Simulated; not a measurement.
# Xe³⁺ in [Kr] 4d10 5s2 5p3: an all-electron calculation

Aim: the levels, the sizes of the orbitals and the parts of the energy of the xenon ion Xe3+.

The numbers are computed with a radial shooting solver on a logarithmic mesh, Libxc functionals (scalar-relativistic Kohn-Sham, LDA (Slater exchange, Perdew-Wang correlation), spin-polarised, spherical densities, point nucleus; open shells are filled with parallel spins first), except any that are marked as measured or tabulated.

### 1 The atom as given

| Item | Value |
| --- | --- |
| element | xenon (Z = 54) |
| charge | +3 |
| electrons | 51 |
| configuration | [Kr] 4d10 5s2 5p3 |

The outer shells:

Xe³⁺
```
[Kr] core
4d [↑↓][↑↓][↑↓][↑↓][↑↓]
5s [↑↓]
5p [↑ ][↑ ][↑ ]
```

### 2 The run

The run's settings:

```text
Z 54
configuration [Kr] 4d10 5s2 5p3 6s0 4f0 5d0 6p0
relativity scalar-relativistic
functional lda,pw
spin polarised
nucleus point
c 137.035999084
```

Launch:

```console
$ python run_ks.py task.json out
```

The same process makes all the runs of this session.

What does the calculation give?

**Answer**, as computed:

| quantity | value |
| --- | --- |
| total energy | -7438.97886 hartree |
| exchange-correlation share of it | 2.41 % |
| −T/E | 1.0514 |
| highest occupied level | 5p up, -38.148 eV |
| most extended occupied level | 5p up, <r> = 2.00 bohr |
| radius at density 0.001 e/bohr³ | 3.62 bohr |
| maxima of the radial density | 4 |
| ionisation energy, NIST | 42.2 (exp.) eV |

5 principal shells are occupied and 4 maxima appear in the radial density; where shells overlap, one shows as a shoulder or not at all. −T/E is 1.051: with relativity the kinetic term as defined here no longer equals −E. The top level binds by 38.148 eV, 90 % of the NIST ionisation energy of 42.2 eV. Open shells are spherical and high-spin; term and fine-structure splittings are not resolved. Spin-orbit splitting is averaged out at the scalar-relativistic level.

**Sources of the measured values.**

NIST reports: ionisation energy of Xe³⁺ 42.2 ± 0.2 eV.

Time and hardware: the run behind this took 0.33 s (wall time) on one thread of Arm Neoverse N1. The host was shared with other jobs.
